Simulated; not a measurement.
# Rb3Sb: a listed cell, distorted in several ways

Aim: see how energy, forces, stress and gap of Rb3Sb answer to distortions that keep the symmetry, other functionals. Nothing is relaxed unless a step says so.

Program: an electronic-structure code. Level of theory: DFT PBE, scalar-relativistic, plane waves, PAW. These are calculated values, not measurements.

### Step 1. Starting point

It takes space group Fm-3m (No. 225, cubic). Conventional cell: a = 8.863 Å, b = 8.863 Å, c = 8.863 Å, α = 90.00°, β = 90.00°, γ = 90.00°. Around Rb (site symmetry m-3m) lie 8 Rb at 3.84 Å. Rb (site symmetry -43m) has 4 Rb at 3.84 Å and 4 Sb at 3.84 Å as nearest neighbours. Sb (site symmetry m-3m) is surrounded by 8 Rb at 3.84 Å.

As a file:

```xyz
4
Lattice="0.0000 4.4316 4.4316 4.4316 0.0000 4.4316 4.4316 4.4316 0.0000" Properties=species:S:1:pos:R:3 pbc="T T T"
Rb    0.0000    0.0000    0.0000
Rb    6.6474    6.6474    6.6474
Rb    2.2158    2.2158    2.2158
Sb    4.4316    4.4316    4.4316
```

The structure comes from the Materials Project (structure only).

### Step 2. Another functional, on a distorted cell: PBEsol

Against the listed cell: strain xx, yy, zz, yz, xz, xy = -0.5, -0.5, -0.5, +0.0, +0.0, +0.0 %.

The input, input.yaml:

```yaml
crystal:
  lattice:
    - [0.0, 4.4097385697, 4.4097385697]
    - [4.4097385697, 0.0, 4.4097385697]
    - [4.4097385697, 4.4097385697, 0.0]
  atoms:
    - { symbol: Rb, position: [0.0, 0.0, 0.0] }
    - { symbol: Rb, position: [0.75, 0.75, 0.75] }
    - { symbol: Rb, position: [0.25, 0.25, 0.25] }
    - { symbol: Sb, position: [0.5, 0.5, 0.5] }
basis:
  ecutwfc: 420
kpoints:
  mp_grid: { grid: [8, 8, 8] }
hamiltonian:
  xc: pbesol
scf:
  occupations: { method: gaussian, width: 0.05 }
output:
  forces: true
  stress: true
  eigenvalues: true
  populations: true
```

The program printed:

```text
Warning: RAYON_NUM_THREADS=1 ignored (pool sized by the plan → 1); use --threads N
Engine: dft, x86_64-unknown-linux-gnu
Pseudopotentials: kind: paw
Pseudopotential: Rb, paw, valence charge 9, recommended cutoff 420 eV (normal), Rb.paw
Pseudopotential: Sb, paw, valence charge 15, recommended cutoff 420 eV (normal), Sb.paw
Functional definition: PBEsol
  exchange = pbesol_x
  correlation = pbesol_c
Crystal: 4 atoms, lattice volume = 171.502 Å³
Basis set: ecut = 420 eV, 3383 PW (Γ), exchange–correlation on 90×90×90 points (8 copies of the dense FFT grid, shifted against one another)
Bands: 26, of which v1, the nominal top of the filled ones, is band 21 counted from 1 (20 counted from 0)
Symmetry: 48 space group operations
Space group: Fm-3m (ITA 225), of the structure as read, at distance tolerance 5.6e-5 Å
k-points: 29 of 512
Non-local potential: Rb, projectors of the file, l = 0: 3, l = 1: 2, l = 2: 2
Non-local potential: Sb, projectors of the file, l = 0: 2, l = 1: 2, l = 2: 2, l = 3: 2
PAW form: soft (Blöchl's): semilocal exchange-correlation on the pseudo side does not see the compensation charge
PAW frozen core: Rb, regenerated for the run's functional, and the local potential with it (the file was generated under x = pbe(κ = 0.804, μ = 0.2195149727645171), c = pbe(β = 0.06672455060314922))
PAW frozen core: Sb, regenerated for the run's functional, and the local potential with it (the file was generated under x = pbe(κ = 0.804, μ = 0.2195149727645171), c = pbe(β = 0.06672455060314922))
PAW one-centre angular grid: Rb, 110 points (default); XC on 64 Gauss nodes
PAW one-centre angular grid: Sb, 590 points (default); XC on 64 Gauss nodes
Initial density: superposition of atomic densities (neutral atoms: chi_scale 0, normalization atom), corrected by the library's trained network
Initial wavefunctions: pseudopotential atomic-orbital guess
Functional: x = pbesol(κ = 0.804, μ = 0.12345679012345678), c = pbesol(β = 0.046)
SCF iter   1: F=—  HF=-16060.442889 eV  |F-HF|=—  |Δ(HF+E_count)|=         —  Δρ=1.59e-3  dr2=4.00e-3  ethr=1.77e-3  ⟨swp⟩=7.8  Hψ=3728  notcnv=0
preconditioner: auto → Resta (q_TF=auto, 2.158 Å⁻¹)  ε∞=2.5  [insulator: Δε(μ)=0.445 eV  Ē_g=11.818 eV  σ=0.050 eV  W_gap=1.00  n_scr=26 (ndim 8)  ℏωp=14.5 eV  f_vac=0.000  D(μ)=0.00/eV (n_scr^D=0)  ε∞_Penn≈2.5]
SCF iter   2: F=—  HF=-16060.442008 eV  |F-HF|=—  |Δ(HF+E_count)|=   8.81e-4  Δρ=7.83e-4  dr2=1.04e-3  ethr=9.52e-6  ⟨swp⟩=2.5  Hψ=1642  notcnv=0  defer=3
SCF iter   3: F=—  HF=-16060.442050 eV  |F-HF|=—  |Δ(HF+E_count)|=   4.22e-5  Δρ=2.12e-4  dr2=9.86e-5  ethr=2.48e-6  ⟨swp⟩=2.0  Hψ=1248  notcnv=0  defer=4
SCF iter   4: F=—  HF=-16060.442097 eV  |F-HF|=—  |Δ(HF+E_count)|=   4.67e-5  Δρ=8.25e-5  dr2=1.21e-5  ethr=2.35e-7  ⟨swp⟩=2.0  Hψ=1248  notcnv=0  defer=3
SCF iter   5: F=—  HF=-16060.442100 eV  |F-HF|=—  |Δ(HF+E_count)|=   3.18e-6  Δρ=2.41e-5  dr2=9.56e-7  ethr=2.87e-8  ⟨swp⟩=2.0  Hψ=814  notcnv=0  defer=3
SCF iter   6: F=-16060.442100 eV  HF=-16060.442100 eV  |F-HF|=9.35e-9  |Δ(HF+E_count)|=   2.21e-7  Δρ=3.48e-6  dr2=2.16e-8  ethr=2.38e-10  ⟨swp⟩=8.2  Hψ=4630  notcnv=0
SCF 1 converged in 6 iterations: F = -16060.442100 eV  dr2 = 2.16e-8
SCF converged after 6 iterations
Free energy (F): -16060.442100 eV
Harris-Foulkes:  -16060.442100 eV  (|F-HF|=9.35e-9)
Internal energy: -16060.442100 eV  (E = F + TS)
E sigma→0 (E₀):  -16060.442100 eV
Fermi energy:    5.293347 eV
--- Per-component energies (eV) ---
  E_band       = -452.778057
  E_kinetic    = 784.901233
  E_local      = -3589.316314  (includes V_loc(G=0)·N_el)
  E_nonlocal   = 889.165263
  E_hartree    = 1288.897719
  E_xc         = -524.698523
  E_vxc        = -504.828120  (∫ρ·V_xc dr)
  E_paw        = -12208.488261  (= ΣΔE_a)
  E_vpaw       = -610.491595  (= ΣTr[D̂ρ^β])
  E_aug_tail   = -0.000005  (compensation charges beyond the density's cutoff)
  E_ewald      = -2701.606081
  E_core_change = 0.702869  (= ΣΔE_core)
  E_smearing   = -0.000000  (= −TS)
  E_closure    = 0.000000  (closes the sum)
  Σ components = -16060.442100   (vs F -16060.442100, Δ=0.00e0)
--- Forces (eV/Å), atoms counted from 1 ---
  atom   1  Rb    -0.00000000     0.00000000     0.00000000
  atom   2  Rb    -0.00000000     0.00000000    -0.00000000
  atom   3  Rb    -0.00000000     0.00000000    -0.00000000
  atom   4  Sb     0.00000000    -0.00000000    -0.00000000
  max |Σ_I F_I| component: 4.63e-17 eV/Å
--- Stress (GPa, compression-positive) ---
       -0.292194       0.000000      -0.000000
        0.000000      -0.292194       0.000000
        0.000000       0.000000      -0.292194
  P = ⅓ Tr σ = -0.2922 GPa (-2.922 kbar)
--- Band table (eV; the first three rows and the last of 29) ---
  k-point 0: bands = ["-23.2934", "-22.3199", "-22.2978", "-21.8412", "-21.8412", "-21.8412", "-21.8373", "-21.8373", "-7.4434", "-7.4434", "-7.4434", "-6.5461", "-6.5461", "-6.5461", "-6.3467", "-6.3467", "-6.3467", "-2.1883", "4.8827", "4.8827", "4.8827", "5.5223", "7.2556", "7.2556", "8.6862", "8.6862"]
  k-point 1: bands = ["-23.2929", "-22.3194", "-22.2989", "-21.8412", "-21.8412", "-21.8411", "-21.8373", "-21.8373", "-7.4473", "-7.4473", "-7.4466", "-6.5375", "-6.5375", "-6.5296", "-6.3687", "-6.3516", "-6.3516", "-2.1581", "4.5225", "4.8685", "4.8685", "6.0732", "7.3929", "7.3929", "8.4765", "8.6799"]
  k-point 2: bands = ["-23.2919", "-22.3177", "-22.3019", "-21.8412", "-21.8412", "-21.8408", "-21.8373", "-21.8373", "-7.4564", "-7.4564", "-7.4532", "-6.5155", "-6.5155", "-6.4926", "-6.4184", "-6.3649", "-6.3649", "-2.0891", "4.1771", "4.8419", "4.8419", "6.8602", "7.7532", "7.7532", "8.2308", "8.6809"]
  k-point 28: bands = ["-23.2895", "-22.3115", "-22.3115", "-21.8412", "-21.8406", "-21.8406", "-21.8373", "-21.8373", "-7.5109", "-7.4570", "-7.4570", "-6.5913", "-6.4972", "-6.4172", "-6.4172", "-6.3611", "-6.3588", "-1.9711", "4.4468", "4.4468", "4.8673", "6.7693", "7.9210", "7.9210", "8.8067", "9.2785"]
--- Löwdin populations: 4 sites ---
  site symbol       q [e]
     0     Rb      8.3613
     1     Rb      8.4548
     2     Rb      8.4548
     3     Sb     16.4513
  spilling = 0.006616 (of n_electrons = 42.000000)
```

Wall time 9.1 s (1 thread of an x86-64 CPU, shared host); peak memory 0.5 GiB.

Per atom:

| atom | Löwdin electrons |
| --- | --- |
| Rb1 | 8.36 |
| Rb2 | 8.45 |
| Rb3 | 8.45 |
| Sb4 | 16.45 |

The Löwdin counts miss 0.28 of the 42 electrons, which the atomic orbitals do not span, so they are no charges.

### Step 3. Strain and moves within the space group

Against the listed cell: strain xx, yy, zz, yz, xz, xy = -1.2, -1.2, -1.2, +0.0, +0.0, +0.0 %.

input.yaml, as its differences from that of step 2:

```diff
@@ -2,5 +2,5 @@
   lattice:
-    - [0.0, 4.4097385697, 4.4097385697]
-    - [4.4097385697, 0.0, 4.4097385697]
-    - [4.4097385697, 4.4097385697, 0.0]
+    - [0.0, 4.3778311484, 4.3778311484]
+    - [4.3778311484, 0.0, 4.3778311484]
+    - [4.3778311484, 4.3778311484, 0.0]
   atoms:
@@ -15,3 +15,3 @@
 hamiltonian:
-  xc: pbesol
+  xc: pbe
 scf:
```

The program printed:

```text
Warning: RAYON_NUM_THREADS=1 ignored (pool sized by the plan → 1); use --threads N
Engine: dft, x86_64-unknown-linux-gnu
Pseudopotentials: kind: paw
Pseudopotential: Rb, paw, valence charge 9, recommended cutoff 420 eV (normal), Rb.paw
Pseudopotential: Sb, paw, valence charge 15, recommended cutoff 420 eV (normal), Sb.paw
Functional definition: PBE
  parameter kappa = 0.804
  parameter beta = 0.06672455060314922
  exchange = pbe_x(kappa = kappa, mu = beta*pi^2/3)
  correlation = pbe_c(beta = beta)
Crystal: 4 atoms, lattice volume = 167.806 Å³
Basis set: ecut = 420 eV, 3287 PW (Γ), exchange–correlation on 90×90×90 points (8 copies of the dense FFT grid, shifted against one another)
Bands: 26, of which v1, the nominal top of the filled ones, is band 21 counted from 1 (20 counted from 0)
Symmetry: 48 space group operations
Space group: Fm-3m (ITA 225), of the structure as read, at distance tolerance 5.5e-5 Å
k-points: 29 of 512
Non-local potential: Rb, projectors of the file, l = 0: 3, l = 1: 2, l = 2: 2
Non-local potential: Sb, projectors of the file, l = 0: 2, l = 1: 2, l = 2: 2, l = 3: 2
PAW form: soft (Blöchl's): semilocal exchange-correlation on the pseudo side does not see the compensation charge
PAW one-centre angular grid: Rb, 110 points (default); XC on 64 Gauss nodes
PAW one-centre angular grid: Sb, 590 points (default); XC on 64 Gauss nodes
Initial density: superposition of atomic densities (neutral atoms: chi_scale 0, normalization atom), corrected by the library's trained network
Initial wavefunctions: pseudopotential atomic-orbital guess
Functional: x = pbe(κ = 0.804, μ = 0.2195149727645171), c = pbe(β = 0.06672455060314922)
SCF iter   1: F=—  HF=-16287.835479 eV  |F-HF|=—  |Δ(HF+E_count)|=         —  Δρ=7.50e-4  dr2=1.45e-3  ethr=1.77e-3  ⟨swp⟩=7.8  Hψ=3724  notcnv=0
preconditioner: auto → Resta (q_TF=auto, 2.166 Å⁻¹)  ε∞=2.5  [insulator: Δε(μ)=0.603 eV  Ē_g=11.945 eV  σ=0.050 eV  W_gap=1.00  n_scr=26 (ndim 8)  ℏωp=14.6 eV  f_vac=0.000  D(μ)=0.00/eV (n_scr^D=0)  ε∞_Penn≈2.5]
SCF iter   2: F=—  HF=-16287.835369 eV  |F-HF|=—  |Δ(HF+E_count)|=   1.11e-4  Δρ=4.23e-4  dr2=3.70e-4  ethr=3.46e-6  ⟨swp⟩=3.3  Hψ=1900  notcnv=0  defer=6
SCF iter   3: F=—  HF=-16287.835351 eV  |F-HF|=—  |Δ(HF+E_count)|=   1.76e-5  Δρ=2.06e-4  dr2=7.03e-5  ethr=8.82e-7  ⟨swp⟩=2.4  Hψ=1179  notcnv=0  defer=7
SCF iter   4: F=—  HF=-16287.835456 eV  |F-HF|=—  |Δ(HF+E_count)|=   1.05e-4  Δρ=4.49e-5  dr2=3.85e-6  ethr=1.67e-7  ⟨swp⟩=2.0  Hψ=1135  notcnv=0  defer=7
SCF iter   5: F=—  HF=-16287.835458 eV  |F-HF|=—  |Δ(HF+E_count)|=   1.95e-6  Δρ=9.65e-6  dr2=1.37e-7  ethr=9.17e-9  ⟨swp⟩=3.0  Hψ=1326  notcnv=0  defer=7
SCF iter   6: F=-16287.835458 eV  HF=-16287.835458 eV  |F-HF|=4.60e-9  |Δ(HF+E_count)|=   1.50e-7  Δρ=1.76e-6  dr2=8.27e-9  ethr=2.38e-10  ⟨swp⟩=10.3  Hψ=3938  notcnv=0
SCF 1 converged in 6 iterations: F = -16287.835458 eV  dr2 = 8.27e-9
SCF converged after 6 iterations
Free energy (F): -16287.835458 eV
Harris-Foulkes:  -16287.835458 eV  (|F-HF|=4.60e-9)
Internal energy: -16287.835458 eV  (E = F + TS)
E sigma→0 (E₀):  -16287.835458 eV
Fermi energy:    5.677177 eV
--- Per-component energies (eV) ---
  E_band       = -441.851871
  E_kinetic    = 785.516108
  E_local      = -3552.489579  (includes V_loc(G=0)·N_el)
  E_nonlocal   = 882.935203
  E_hartree    = 1278.880955
  E_xc         = -530.758738
  E_vxc        = -507.859873  (∫ρ·V_xc dr)
  E_paw        = -12430.622913  (= ΣΔE_a)
  E_vpaw       = -607.713262  (= ΣTr[D̂ρ^β])
  E_aug_tail   = -0.000004  (compensation charges beyond the density's cutoff)
  E_ewald      = -2721.296490
  E_smearing   = -0.000000  (= −TS)
  E_closure    = 0.000000  (closes the sum)
  Σ components = -16287.835458   (vs F -16287.835458, Δ=0.00e0)
--- Forces (eV/Å), atoms counted from 1 ---
  atom   1  Rb    -0.00000000     0.00000000     0.00000000
  atom   2  Rb     0.00000000    -0.00000000    -0.00000000
  atom   3  Rb     0.00000000    -0.00000000     0.00000000
  atom   4  Sb     0.00000000    -0.00000000    -0.00000000
  max |Σ_I F_I| component: 4.63e-17 eV/Å
--- Stress (GPa, compression-positive) ---
        0.917378       0.000000       0.000000
        0.000000       0.917378       0.000000
       -0.000000       0.000000       0.917378
  P = ⅓ Tr σ = 0.9174 GPa (9.174 kbar)
--- Band table (eV; the first three rows and the last of 29) ---
  k-point 0: bands = ["-23.0880", "-22.0888", "-22.0651", "-21.5431", "-21.5431", "-21.5431", "-21.5389", "-21.5389", "-7.2360", "-7.2360", "-7.2360", "-6.3144", "-6.3144", "-6.3144", "-6.1063", "-6.1063", "-6.1063", "-1.8609", "5.1776", "5.1776", "5.1776", "5.9785", "7.5708", "7.5708", "9.0786", "9.0786"]
  k-point 1: bands = ["-23.0875", "-22.0883", "-22.0663", "-21.5431", "-21.5431", "-21.5430", "-21.5389", "-21.5389", "-7.2401", "-7.2401", "-7.2394", "-6.3055", "-6.3055", "-6.2972", "-6.1293", "-6.1114", "-6.1114", "-1.8288", "4.8460", "5.1631", "5.1631", "6.5061", "7.7141", "7.7141", "8.8640", "9.0684"]
  k-point 2: bands = ["-23.0863", "-22.0866", "-22.0696", "-21.5431", "-21.5431", "-21.5426", "-21.5389", "-21.5389", "-7.2497", "-7.2497", "-7.2463", "-6.2826", "-6.2826", "-6.2585", "-6.1813", "-6.1252", "-6.1252", "-1.7556", "4.5033", "5.1360", "5.1360", "7.3040", "8.0912", "8.0912", "8.6057", "9.0603"]
  k-point 28: bands = ["-23.0837", "-22.0799", "-22.0799", "-21.5430", "-21.5425", "-21.5425", "-21.5388", "-21.5388", "-7.3071", "-7.2502", "-7.2502", "-6.3616", "-6.2627", "-6.1796", "-6.1796", "-6.1216", "-6.1192", "-1.6312", "4.7625", "4.7625", "5.1811", "7.1485", "8.2907", "8.2907", "9.1602", "9.6165"]
--- Löwdin populations: 4 sites ---
  site symbol       q [e]
     0     Rb      8.3484
     1     Rb      8.4430
     2     Rb      8.4430
     3     Sb     16.4857
  spilling = 0.006668 (of n_electrons = 42.000000)
```

Wall time 8.4 s (1 thread of an x86-64 CPU, shared host); peak memory 0.5 GiB.

Per atom:

| atom | Löwdin electrons |
| --- | --- |
| Rb1 | 8.35 |
| Rb2 | 8.44 |
| Rb3 | 8.44 |
| Sb4 | 16.49 |

The Löwdin counts miss 0.28 of the 42 electrons, which the atomic orbitals do not span, so they are no charges.

### Step 4. Strain and moves within the space group

Against the listed cell: strain xx, yy, zz, yz, xz, xy = -3.1, -3.1, -3.1, +0.0, +0.0, +0.0 %.

input.yaml, as its differences from that of step 3:

```diff
@@ -2,5 +2,5 @@
   lattice:
-    - [0.0, 4.3778311484, 4.3778311484]
-    - [4.3778311484, 0.0, 4.3778311484]
-    - [4.3778311484, 4.3778311484, 0.0]
+    - [0.0, 4.2931878503, 4.2931878503]
+    - [4.2931878503, 0.0, 4.2931878503]
+    - [4.2931878503, 4.2931878503, 0.0]
   atoms:
```

The program printed:

```text
Warning: RAYON_NUM_THREADS=1 ignored (pool sized by the plan → 1); use --threads N
Engine: dft, x86_64-unknown-linux-gnu
Pseudopotentials: kind: paw
Pseudopotential: Rb, paw, valence charge 9, recommended cutoff 420 eV (normal), Rb.paw
Pseudopotential: Sb, paw, valence charge 15, recommended cutoff 420 eV (normal), Sb.paw
Functional definition: PBE
  parameter kappa = 0.804
  parameter beta = 0.06672455060314922
  exchange = pbe_x(kappa = kappa, mu = beta*pi^2/3)
  correlation = pbe_c(beta = beta)
Crystal: 4 atoms, lattice volume = 158.259 Å³
Basis set: ecut = 420 eV, 3119 PW (Γ), exchange–correlation on 90×90×90 points (8 copies of the dense FFT grid, shifted against one another)
Bands: 26, of which v1, the nominal top of the filled ones, is band 21 counted from 1 (20 counted from 0)
Symmetry: 48 space group operations
Space group: Fm-3m (ITA 225), of the structure as read, at distance tolerance 5.4e-5 Å
k-points: 29 of 512
Non-local potential: Rb, projectors of the file, l = 0: 3, l = 1: 2, l = 2: 2
Non-local potential: Sb, projectors of the file, l = 0: 2, l = 1: 2, l = 2: 2, l = 3: 2
PAW form: soft (Blöchl's): semilocal exchange-correlation on the pseudo side does not see the compensation charge
PAW one-centre angular grid: Rb, 110 points (default); XC on 64 Gauss nodes
PAW one-centre angular grid: Sb, 590 points (default); XC on 64 Gauss nodes
Initial density: superposition of atomic densities (neutral atoms: chi_scale 0, normalization atom), corrected by the library's trained network
Initial wavefunctions: pseudopotential atomic-orbital guess
Functional: x = pbe(κ = 0.804, μ = 0.2195149727645171), c = pbe(β = 0.06672455060314922)
SCF iter   1: F=—  HF=-16287.753320 eV  |F-HF|=—  |Δ(HF+E_count)|=         —  Δρ=7.90e-4  dr2=1.70e-3  ethr=1.77e-3  ⟨swp⟩=8.2  Hψ=3749  notcnv=0
preconditioner: auto → Resta (q_TF=auto, 2.187 Å⁻¹)  ε∞=2.6  [insulator: Δε(μ)=0.772 eV  Ē_g=12.011 eV  σ=0.050 eV  W_gap=1.00  n_scr=26 (ndim 8)  ℏωp=15.1 eV  f_vac=0.000  D(μ)=0.00/eV (n_scr^D=0)  ε∞_Penn≈2.6]
SCF iter   2: F=—  HF=-16287.753122 eV  |F-HF|=—  |Δ(HF+E_count)|=   1.98e-4  Δρ=4.51e-4  dr2=5.31e-4  ethr=4.04e-6  ⟨swp⟩=3.4  Hψ=1959  notcnv=0  defer=3
SCF iter   3: F=—  HF=-16287.753021 eV  |F-HF|=—  |Δ(HF+E_count)|=   1.00e-4  Δρ=1.70e-4  dr2=7.50e-5  ethr=1.26e-6  ⟨swp⟩=2.0  Hψ=1102  notcnv=0  defer=4
SCF iter   4: F=—  HF=-16287.753093 eV  |F-HF|=—  |Δ(HF+E_count)|=   7.19e-5  Δρ=6.79e-5  dr2=8.63e-6  ethr=1.79e-7  ⟨swp⟩=2.1  Hψ=1234  notcnv=0  defer=4
SCF iter   5: F=—  HF=-16287.753093 eV  |F-HF|=—  |Δ(HF+E_count)|=   6.62e-8  Δρ=1.14e-5  dr2=1.70e-7  ethr=2.05e-8  ⟨swp⟩=3.0  Hψ=1376  notcnv=0  defer=4
SCF iter   6: F=-16287.753094 eV  HF=-16287.753094 eV  |F-HF|=7.06e-9  |Δ(HF+E_count)|=   1.39e-7  Δρ=2.93e-6  dr2=1.17e-8  ethr=2.38e-10  ⟨swp⟩=10.4  Hψ=4031  notcnv=0
SCF 1 converged in 6 iterations: F = -16287.753094 eV  dr2 = 1.17e-8
SCF converged after 6 iterations
Free energy (F): -16287.753094 eV
Harris-Foulkes:  -16287.753094 eV  (|F-HF|=7.06e-9)
Internal energy: -16287.753094 eV  (E = F + TS)
E sigma→0 (E₀):  -16287.753094 eV
Fermi energy:    6.270453 eV
--- Per-component energies (eV) ---
  E_band       = -420.153903
  E_kinetic    = 787.167624
  E_local      = -3468.063261  (includes V_loc(G=0)·N_el)
  E_nonlocal   = 883.210796
  E_hartree    = 1247.223600
  E_xc         = -531.568107
  E_vxc        = -508.969801  (∫ρ·V_xc dr)
  E_paw        = -12430.774926  (= ΣΔE_a)
  E_vpaw       = -607.950204  (= ΣTr[D̂ρ^β])
  E_aug_tail   = -0.000004  (compensation charges beyond the density's cutoff)
  E_ewald      = -2774.948815
  E_smearing   = -0.000000  (= −TS)
  E_closure    = 0.000000  (closes the sum)
  Σ components = -16287.753094   (vs F -16287.753094, Δ=0.00e0)
--- Forces (eV/Å), atoms counted from 1 ---
  atom   1  Rb    -0.00000000    -0.00000000    -0.00000000
  atom   2  Rb    -0.00000000     0.00000000    -0.00000000
  atom   3  Rb    -0.00000000    -0.00000000    -0.00000000
  atom   4  Sb     0.00000000     0.00000000     0.00000000
  max |Σ_I F_I| component: 4.63e-17 eV/Å
--- Stress (GPa, compression-positive) ---
        1.894598       0.000000       0.000000
        0.000000       1.894598       0.000000
       -0.000000       0.000000       1.894598
  P = ⅓ Tr σ = 1.8946 GPa (18.946 kbar)
--- Band table (eV; the first three rows and the last of 29) ---
  k-point 0: bands = ["-22.5664", "-21.5518", "-21.5224", "-21.0053", "-21.0053", "-21.0053", "-21.0005", "-21.0005", "-6.7329", "-6.7329", "-6.7329", "-5.8060", "-5.8060", "-5.8060", "-5.5536", "-5.5536", "-5.5536", "-1.4209", "5.6256", "5.6256", "5.6256", "6.6615", "7.9962", "7.9962", "9.7043", "9.7043"]
  k-point 1: bands = ["-22.5657", "-21.5513", "-21.5239", "-21.0053", "-21.0053", "-21.0051", "-21.0004", "-21.0004", "-6.7384", "-6.7384", "-6.7378", "-5.7950", "-5.7950", "-5.7841", "-5.5826", "-5.5593", "-5.5593", "-1.3812", "5.3143", "5.6092", "5.6092", "7.1841", "8.1554", "8.1554", "9.4715", "9.6846"]
  k-point 2: bands = ["-22.5640", "-21.5494", "-21.5282", "-21.0053", "-21.0053", "-21.0046", "-21.0004", "-21.0004", "-6.7512", "-6.7512", "-6.7480", "-5.7675", "-5.7675", "-5.7357", "-5.6469", "-5.5746", "-5.5746", "-1.2914", "4.9711", "5.5803", "5.5803", "8.0180", "8.5743", "8.5743", "9.1760", "9.6543"]
  k-point 28: bands = ["-22.5599", "-21.5416", "-21.5416", "-21.0053", "-21.0044", "-21.0044", "-21.0004", "-21.0004", "-6.8298", "-6.7528", "-6.7528", "-5.8633", "-5.7320", "-5.6376", "-5.6376", "-5.5755", "-5.5725", "-1.1439", "5.2323", "5.2323", "5.6766", "7.7129", "8.8353", "8.8353", "9.7236", "10.1557"]
--- Löwdin populations: 4 sites ---
  site symbol       q [e]
     0     Rb      8.3312
     1     Rb      8.4297
     2     Rb      8.4297
     3     Sb     16.5175
  spilling = 0.006950 (of n_electrons = 42.000000)
```

It took 8.9 s on 1 thread of an x86-64 CPU, shared host; peak memory 0.5 GiB.

Per atom:

| atom | Löwdin electrons |
| --- | --- |
| Rb1 | 8.33 |
| Rb2 | 8.43 |
| Rb3 | 8.43 |
| Sb4 | 16.52 |

The Löwdin counts miss 0.29 of the 42 electrons, which the atomic orbitals do not span, so they are no charges.

### Step 5. Results

```
step                                             case  energy (meV/atom)  pressure (GPa)  largest force (eV/Å)  gap on the mesh (eV)
   2  another functional, on a distorted cell: PBEsol                n/a            -0.3                  0.00                  0.47
   3          strain and moves within the space group               +0.0             0.9                  0.00                  0.61
   4          strain and moves within the space group              +20.6             1.9                  0.00                  0.79
```

Energies are counted from step 3, with the smearing taken to zero. Other atoms or functionals have another zero of energy (n/a). 

In words: These runs have no spin-orbit coupling; with Sb it would split and shift bands.
